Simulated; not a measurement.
# NiO2: convergence and cost, part 3 of 3

This session on NiO2 sets out to see how the k mesh of HSE06 moves the results.

unnamed code; DFT r2SCAN, scalar-relativistic, plane waves, PAW for the base; runs at other levels say so in their headings and inputs.

## Step 5: K mesh of HSE06 set to 6×6×4

input.yaml

```yaml
crystal:
  lattice:
    - [2.4377, -1.40705, 0.0]
    - [2.4377, 1.40705, 0.0]
    - [-1.60732, 0.0, 4.52531]
  atoms:
    - { symbol: Ni, position: [0.0, 0.0, 0.0] }
    - { symbol: O, position: [0.738, 0.738, 0.231] }
    - { symbol: O, position: [0.262, 0.262, 0.769] }
basis:
  ecutwfc: 420
kpoints:
  mp_grid: { grid: [6, 6, 4] }
hamiltonian:
  xc: hse06
scf:
  occupations: { method: gaussian, width: 0.02 }
output:
  forces: true
  stress: true
  eigenvalues: true
```

On the command line:

```bash
dft run input.yaml --threads 1 --pin off --max-ram 2560MiB --backend cpu --events-out ev --progress --plain --runs-dir out
```

The program printed:

```text
Warning: output.stress: scf.convergence.dr2_threshold = 1e-7 eV (the SCF's general default) is looser than the 3e-10 eV advised for a printed stress (1e-10 eV for each atom of the cell: 3). What an SCF threshold leaves in a stress goes as its square root, and in the free energy as the threshold itself, and one threshold admits the most on a small cell: of the crystals measured, under no hybrid functional and no lock of the moments, on runs that ended without the residual-converged pass, on stresses that held no estimate of that error, the worst erred by over 100 MPa in a component at 1e-7 eV an atom and by under 5 at 1e-10. Set scf.convergence.dr2_threshold to 3e-10 eV or tighter. The threshold is an SCF's pass mark: one that does not reach it within its budget of iterations ends unconverged, or closes short of it on a stop that the run arms, and scf.convergence.dr2_threshold's page says what that costs each kind of run
Warning: output.stress: scf.exx.energy_threshold = 1e-6 eV is looser than the 3e-8 eV advised for a stress under a hybrid functional (1e-8 eV for each atom of the cell: 3). Every SCF of the exchange loop can meet its threshold on dr2 while the loop round them stops early: no threshold on dr2 bounds what that leaves in the stress. Set scf.exx.energy_threshold to 3e-8 eV or tighter. The threshold is the loop's pass mark: a loop that does not reach it within its budget of cycles ends unconverged, and scf.exx.energy_threshold's page has the law
Warning: RAYON_NUM_THREADS=1 ignored (pool sized by the plan → 1); use --threads N
Engine: dft, x86_64-unknown-linux-gnu
Pseudopotentials: kind: paw
Pseudopotential: Ni, paw, valence charge 18, recommended cutoff 420 eV (normal), Ni.paw
Pseudopotential: O, paw, valence charge 6, recommended cutoff 420 eV (normal), O.paw
Functional definition: HSE06
  parameter a = 0.25
  parameter omega = 0.11/bohr
  exchange = pbe_x - a*pbe_x_sr(omega) + a*exact_x_sr(omega)
  correlation = pbe_c
Crystal: 3 atoms, lattice volume = 31.043 Å³
Basis set: ecut = 420 eV, 613 PW (Γ), exchange–correlation on 40×40×72 points (8 copies of the dense FFT grid, shifted against one another)
Bands: 19, of which v1, the nominal top of the filled ones, is band 15 counted from 1 (14 counted from 0)
Symmetry: 4 space group operations
Space group: C2/m (ITA 12), of the structure as read, at distance tolerance 3.1e-5 Å
k-points: 47 of 144
Non-local potential: Ni, projectors of the file, l = 0: 3, l = 1: 2, l = 2: 3, l = 3: 1
Non-local potential: O, projectors of the file, l = 0: 2, l = 1: 2, l = 2: 1
PAW form: soft (Blöchl's): semilocal exchange-correlation on the pseudo side does not see the compensation charge
PAW frozen core: Ni, regenerated for the run's functional, and the local potential with it (the file was generated under x = pbe(κ = 0.804, μ = 0.2195149727645171), c = pbe(β = 0.06672455060314922))
PAW frozen core: O, regenerated for the run's functional, and the local potential with it (the file was generated under x = pbe(κ = 0.804, μ = 0.2195149727645171), c = pbe(β = 0.06672455060314922))
PAW one-centre angular grid: Ni, 590 points (default); XC on 96 Gauss nodes
PAW one-centre angular grid: O, 110 points (default); XC on 96 Gauss nodes
Initial density: superposition of atomic densities (neutral atoms: chi_scale 0, normalization atom), corrected by the library's trained network
Initial wavefunctions: pseudopotential atomic-orbital guess
Functional: x = pbe(κ = 0.804, μ = 0.2195149727645171), c = pbe(β = 0.06672455060314922), warm-up for x = pbe(κ = 0.804, μ = 0.2195149727645171) + 0.25 (exact − pbe) at short range (hse, ω = 0.20786987370883472 Å⁻¹), c = pbe(β = 0.06672455060314922); HSE06 as pw.x's `hse` composes it (authors' and Libxc's form: `xc: wpbeh`)
SCF iter   1: F=—  HF=-6971.548567 eV  |F-HF|=—  |Δ(HF+E_count)|=         —  Δρ=8.61e-3  dr2=9.31e-3  ethr=1.77e-3  ⟨swp⟩=7.7  Hψ=3764  notcnv=0
preconditioner: auto → none  [insulator: Δε(μ)=0.917 eV  Ē_g=12.194 eV  σ=0.020 eV  W_gap=1.00  n_scr=8 (ndim 8)  ℏωp=31.3 eV  f_vac=0.140  D(μ)=0.00/eV (n_scr^D=0)]
SCF iter   2: F=—  HF=-6971.555287 eV  |F-HF|=—  |Δ(HF+E_count)|=   6.72e-3  Δρ=1.85e-2  dr2=8.54e-2  ethr=3.10e-5  ⟨swp⟩=4.6  Hψ=2535  notcnv=0  defer=12
SCF iter   3: F=—  HF=-6971.549254 eV  |F-HF|=—  |Δ(HF+E_count)|=   6.03e-3  Δρ=9.71e-3  dr2=2.12e-2  ethr=3.10e-5  ⟨swp⟩=4.1  Hψ=2663  notcnv=0  defer=1
SCF iter   4: F=—  HF=-6971.547404 eV  |F-HF|=—  |Δ(HF+E_count)|=   1.85e-3  Δρ=3.06e-3  dr2=1.92e-3  ethr=3.10e-5  ⟨swp⟩=2.0  Hψ=1777  notcnv=0
iter 5 solved again at ethr=1.18e-7 eV; its pass at ethr=6.39e-6 eV (dr2=3.53e-5 eV) is discarded
SCF iter   5: F=-6971.547269 eV  HF=-6971.547308 eV  |F-HF|=3.93e-5  |Δ(HF+E_count)|=   9.52e-5  Δρ=4.91e-4  dr2=3.46e-5  ethr=1.18e-7  ⟨swp⟩=3.6  Hψ=3571  notcnv=0
SCF 1 stopped early in 5 iterations: F = -6971.547269 eV  dr2 = 3.46e-5
Initial density: handed on by an earlier stage of this run
Initial wavefunctions: those handed on with the density
Functional: x = pbe(κ = 0.804, μ = 0.2195149727645171) + 0.25 (exact − pbe) at short range (hse, ω = 0.20786987370883472 Å⁻¹), c = pbe(β = 0.06672455060314922); HSE06 as pw.x's `hse` composes it (authors' and Libxc's form: `xc: wpbeh`)
Exchange kernel: α = 0.2500, screened, ω = 0.2079 Å⁻¹, Wigner–Seitz truncation, v(0) = 1038.6510 eV·Å³, q-mesh 6×6×4, nearest image of the exchange supercell L = 16.88 Å, pair-density grid 15×15×24, without the augmentation charges, whose exchange is taken in its separable form by FFT convolution over the k-point mesh (sized by the pseudopotential files, 18×18×32 at the most), smooth part of the exact exchange by density-matrix convolution
Frozen-core exchange: fock
SCF iter   1: F=—  HF=-6968.607708 eV  |F-HF|=—  |Δ(HF+E_count)|=         —  Δρ=3.99e-2  dr2=4.15e-1  ethr=1.15e-6  ⟨swp⟩=7.3  Hψ=4389  notcnv=0
preconditioner: auto → none  [insulator: Δε(μ)=2.533 eV  Ē_g=14.643 eV  σ=0.020 eV  W_gap=1.00  n_scr=8 (ndim 8)  ℏωp=31.3 eV  f_vac=0.141  D(μ)=0.00/eV (n_scr^D=0)]
SCF iter   2: F=—  HF=-6968.973498 eV  |F-HF|=—  |Δ(HF+E_count)|=   3.66e-1  Δρ=1.20e-1  dr2=3.51e0  ethr=1.15e-6  ⟨swp⟩=5.1  Hψ=4114  notcnv=0  defer=2  recentre
SCF iter   3: F=—  HF=-6968.556977 eV  |F-HF|=—  |Δ(HF+E_count)|=   4.17e-1  Δρ=1.13e-2  dr2=4.01e-2  ethr=1.15e-6  ⟨swp⟩=5.0  Hψ=4037  notcnv=0  defer=1
SCF iter   4: F=—  HF=-6968.552215 eV  |F-HF|=—  |Δ(HF+E_count)|=   4.76e-3  Δρ=1.97e-3  dr2=1.45e-2  ethr=1.15e-6  ⟨swp⟩=4.0  Hψ=3099  notcnv=0
SCF iter   5: F=—  HF=-6968.617819 eV  |F-HF|=—  |Δ(HF+E_count)|=   6.56e-2  Δρ=1.17e-2  dr2=4.15e-2  ethr=1.15e-6  ⟨swp⟩=5.0  Hψ=3462  notcnv=0  recentre
SCF iter   6: F=—  HF=-6968.607009 eV  |F-HF|=—  |Δ(HF+E_count)|=   1.08e-2  Δρ=3.82e-3  dr2=7.85e-3  ethr=1.15e-6  ⟨swp⟩=4.0  Hψ=2835  notcnv=0
SCF iter   7: F=—  HF=-6968.612984 eV  |F-HF|=—  |Δ(HF+E_count)|=   5.97e-3  Δρ=4.47e-4  dr2=1.40e-3  ethr=1.15e-6  ⟨swp⟩=5.0  Hψ=3697  notcnv=0
SCF iter   8: F=—  HF=-6968.614467 eV  |F-HF|=—  |Δ(HF+E_count)|=   1.48e-3  Δρ=1.02e-3  dr2=3.82e-4  ethr=1.26e-7  ⟨swp⟩=4.0  Hψ=2501  notcnv=0
SCF iter   9: F=—  HF=-6968.614407 eV  |F-HF|=—  |Δ(HF+E_count)|=   6.01e-5  Δρ=1.77e-4  dr2=6.73e-5  ethr=1.26e-7  ⟨swp⟩=4.0  Hψ=2770  notcnv=0
SCF iter  10: F=-6968.614482 eV  HF=-6968.614483 eV  |F-HF|=1.13e-6  |Δ(HF+E_count)|=   7.60e-5  Δρ=8.04e-5  dr2=1.19e-5  ethr=1.35e-8  ⟨swp⟩=3.3  Hψ=2243  notcnv=0
SCF 2 stopped early in 10 iterations: F = -6968.614482 eV  dr2 = 1.19e-5
  Residual-converged pass: ⟨swp⟩=4.0  Hψ=2531  notcnv=0  max |occ|·‖R‖ = 6.6e-6 eV (tolerance 6.7e-6 eV)  dr2=1.19e-5  dr2_onsite=1.56e-7  max |Δocc| = 0.0e0
hybrid outer 1: dexx = +7.981e-2 eV, tail = 2.35e-4 eV
Exchange kernel: α = 0.2500, screened, ω = 0.2079 Å⁻¹, Wigner–Seitz truncation, v(0) = 1038.6510 eV·Å³, q-mesh 6×6×4, nearest image of the exchange supercell L = 16.88 Å, pair-density grid 15×15×24, without the augmentation charges, whose exchange is taken in its separable form by FFT convolution over the k-point mesh (sized by the pseudopotential files, 18×18×32 at the most), smooth part of the exact exchange by density-matrix convolution
Frozen-core exchange: fock
SCF iter   1: F=—  HF=-6968.614219 eV  |F-HF|=—  |Δ(HF+E_count)|=         —  Δρ=1.83e-4  dr2=8.97e-6  ethr=3.92e-6  ⟨swp⟩=3.0  Hψ=1884  notcnv=0
preconditioner: auto → none  [insulator: Δε(μ)=2.314 eV  Ē_g=14.762 eV  σ=0.020 eV  W_gap=1.00  n_scr=8 (ndim 8)  ℏωp=31.3 eV  f_vac=0.146  D(μ)=0.00/eV (n_scr^D=0)]
SCF iter   2: F=—  HF=-6968.614227 eV  |F-HF|=—  |Δ(HF+E_count)|=   8.65e-6  Δρ=3.83e-4  dr2=3.96e-5  ethr=2.81e-8  ⟨swp⟩=4.0  Hψ=2555  notcnv=0
SCF iter   3: F=—  HF=-6968.614223 eV  |F-HF|=—  |Δ(HF+E_count)|=   4.00e-6  Δρ=4.75e-5  dr2=2.65e-7  ethr=2.81e-8  ⟨swp⟩=3.0  Hψ=1877  notcnv=0
SCF iter   4: F=—  HF=-6968.614223 eV  |F-HF|=—  |Δ(HF+E_count)|=   1.63e-8  Δρ=2.40e-5  dr2=1.32e-7  ethr=8.67e-10  ⟨swp⟩=3.2  Hψ=2216  notcnv=0  defer=1
SCF iter   5: F=-6968.614223 eV  HF=-6968.614223 eV  |F-HF|=2.46e-10  |Δ(HF+E_count)|=   1.94e-8  Δρ=2.89e-6  dr2=6.66e-10  ethr=4.26e-10  ⟨swp⟩=2.0  Hψ=1649  notcnv=0
SCF 3 converged in 5 iterations: F = -6968.614223 eV  dr2 = 6.66e-10
  Residual-converged pass: ⟨swp⟩=4.0  Hψ=2922  notcnv=0  max |occ|·‖R‖ = 6.4e-7 eV (tolerance 7.0e-7 eV)  dr2=5.99e-10  dr2_onsite=4.05e-10  max |Δocc| = 0.0e0
hybrid outer 2: dexx = +1.622e-6 eV, tail = 2.07e-7 eV, Δε = 9.41e-3 eV (about 3.70e-4 eV left of the loop's levels), ΔF = 4.46e-2 eV/Å (tail 8.19e-3)
Exchange kernel: α = 0.2500, screened, ω = 0.2079 Å⁻¹, Wigner–Seitz truncation, v(0) = 1038.6510 eV·Å³, q-mesh 6×6×4, nearest image of the exchange supercell L = 16.88 Å, pair-density grid 15×15×24, without the augmentation charges, whose exchange is taken in its separable form by FFT convolution over the k-point mesh (sized by the pseudopotential files, 18×18×32 at the most), smooth part of the exact exchange by density-matrix convolution
Frozen-core exchange: fock
SCF iter   1: F=—  HF=-6968.614223 eV  |F-HF|=—  |Δ(HF+E_count)|=         —  Δρ=1.27e-5  dr2=4.92e-8  ethr=3.45e-9  ⟨swp⟩=4.4  Hψ=2003  notcnv=0
preconditioner: auto → none  [insulator: Δε(μ)=2.313 eV  Ē_g=14.762 eV  σ=0.020 eV  W_gap=1.00  n_scr=8 (ndim 8)  ℏωp=31.3 eV  f_vac=0.146  D(μ)=0.00/eV (n_scr^D=0)]
SCF iter   2: F=—  HF=-6968.614223 eV  |F-HF|=—  |Δ(HF+E_count)|=   2.05e-8  Δρ=2.49e-5  dr2=1.56e-7  ethr=1.45e-10  ⟨swp⟩=4.0  Hψ=2226  notcnv=0
SCF iter   3: F=—  HF=-6968.614223 eV  |F-HF|=—  |Δ(HF+E_count)|=   1.64e-8  Δρ=6.62e-6  dr2=1.05e-8  ethr=1.45e-10  ⟨swp⟩=3.0  Hψ=1896  notcnv=0
SCF iter   4: F=-6968.614223 eV  HF=-6968.614223 eV  |F-HF|=2.27e-11  |Δ(HF+E_count)|=   1.48e-9  Δρ=5.65e-7  dr2=2.91e-11  ethr=3.25e-11  ⟨swp⟩=2.1  Hψ=1623  notcnv=0  defer=8
SCF 4 converged in 4 iterations: F = -6968.614223 eV  dr2 = 2.91e-11
  Residual-converged pass: ⟨swp⟩=4.0  Hψ=2476  notcnv=0  max |occ|·‖R‖ = 5.9e-7 eV (tolerance 6.0e-7 eV)  dr2=3.02e-11  dr2_onsite=2.23e-11  max |Δocc| = 0.0e0
hybrid outer 3: dexx = +7.584e-9 eV, tail = 2.03e-10 eV, Δε = 3.45e-4 eV (about 2.17e-5 eV left of the loop's levels), ΔF = 1.93e-4 eV/Å (tail 1.61e-4)
hybrid SCF converged: 3 outer / 19 inner (+5 warm-up), last move |dexx| = 7.58e-9 eV, tail = 2.03e-10 eV
Stability not checked: this state was not tested for a lower state beside it, because the functional holds exact exchange (a hybrid, or Hartree-Fock), whose exchange loop this test does not read (fock_operator; see scf.lower_state_search)
Free energy (F): -6968.614223 eV
Frozen-core exchange: fock
Harris-Foulkes:  -6968.614223 eV  (|F-HF|=2.27e-11)
Internal energy: -6968.614223 eV  (E = F + TS)
E sigma→0 (E₀):  -6968.614223 eV
Fermi energy:    7.180088 eV
--- Per-component energies (eV) ---
  E_band       = -586.953146
  E_kinetic    = 619.712023
  E_local      = -5690.556744  (includes V_loc(G=0)·N_el)
  E_nonlocal   = 719.124421
  E_hartree    = 2360.184275
  E_xc         = -184.764319
  E_vxc        = -234.436457  (∫ρ·V_xc dr)
  E_exx        = -132.305319  (= α·E_x^exact, valence–valence)
  E_paw        = -1844.175905  (= ΣΔE_a)
  E_vpaw       = -456.559237  (= ΣTr[D̂ρ^β])
  E_aug_tail   = 0.004929  (compensation charges beyond the density's cutoff)
  E_ewald      = -2815.567998
  E_core_change = -0.269589  (= ΣΔE_core)
  E_smearing   = -0.000000  (= −TS)
  E_closure    = 0.000002  (closes the sum)
  Σ components = -6968.614223   (vs F -6968.614223, Δ=0.00e0)
--- Forces (eV/Å), atoms counted from 1 ---
  atom   1  Ni     0.00000000     0.00000000     0.00000000
  atom   2  O      0.27319368     0.00000000    -2.67581290
  atom   3  O     -0.27319368    -0.00000000     2.67581290
  max |Σ_I F_I| component: 0.00e0 eV/Å
--- Stress (GPa, compression-positive) ---
      -21.418188      -0.000000       2.834435
       -0.000000     -19.769967       0.000000
        2.834441       0.000000     -24.661838
  P = ⅓ Tr σ = -21.9500 GPa (-219.500 kbar)
--- Band table (eV; the first three rows and the last of 47) ---
  k-point 0: bands = ["-103.9985", "-62.7247", "-62.7038", "-62.5771", "-14.4355", "-12.3346", "-0.4301", "0.9010", "0.9200", "2.6065", "2.7375", "4.2011", "5.6089", "5.6940", "6.0237", "9.3291", "9.5007", "15.3549", "18.9084"]
  k-point 1: bands = ["-103.9985", "-62.7247", "-62.7038", "-62.5770", "-14.3247", "-12.5076", "-0.0708", "0.9117", "0.9268", "2.6171", "2.7480", "4.1908", "5.4503", "5.5480", "5.6478", "9.3540", "9.5387", "16.1280", "18.7646"]
  k-point 2: bands = ["-103.9985", "-62.7247", "-62.7038", "-62.5770", "-14.1909", "-12.7020", "0.3498", "0.9223", "0.9338", "2.6283", "2.7590", "4.1938", "4.8281", "5.4876", "5.6017", "9.3785", "9.5760", "17.2776", "18.2034"]
  k-point 46: bands = ["-103.9943", "-62.7481", "-62.7351", "-62.5689", "-12.6820", "-12.5029", "-0.5295", "1.3712", "1.4151", "1.8026", "2.8366", "3.2819", "4.0330", "4.1695", "4.3114", "8.7821", "9.3916", "20.4587", "21.0869"]
```

It took 23 s on 1 thread of Intel Xeon 6975P-C (Granite Rapids), shared host; peak memory 1 GiB.

Read-out: -2322.8714 eV/atom at zero smearing, pressure -21.95 GPa, largest force 2.690 eV/Å and a gap of 2.31 eV on the mesh.

## Step 6: The sweep of the k mesh of HSE06 side by side

The atoms stay where they are; pressure is positive in compression.

| k mesh of HSE06 | gap on the mesh (eV) | pressure (GPa) | largest force (eV/Å) | CPU time | time against the first |
| --- | --- | --- | --- | --- | --- |
| 2×2×1 | 3.04 | -25.2 | 3.573 | 2.5 s | 1 |
| 4×4×2 | 2.14 | -21.8 | 2.645 | 6.7 s | 2.6 |
| 6×6×4 | 2.31 | -21.9 | 2.690 | 23 s | 9.1 |

Times: CPU seconds on a shared machine, a rough guide.

## Step 7: Outcome

The summary covers parts 1 to 3.

| quantity | value |
| --- | --- |
| gap on the mesh (eV) by k mesh of HSE06 | 2×2×1: 3.04; 4×4×2: 2.14; 6×6×4: 2.31 |

**Reading.** The gap on the mesh runs from 2.14 eV (4×4×2) to 3.04 eV (2×2×1). 

No run allows spin polarisation, though the cell holds Ni.
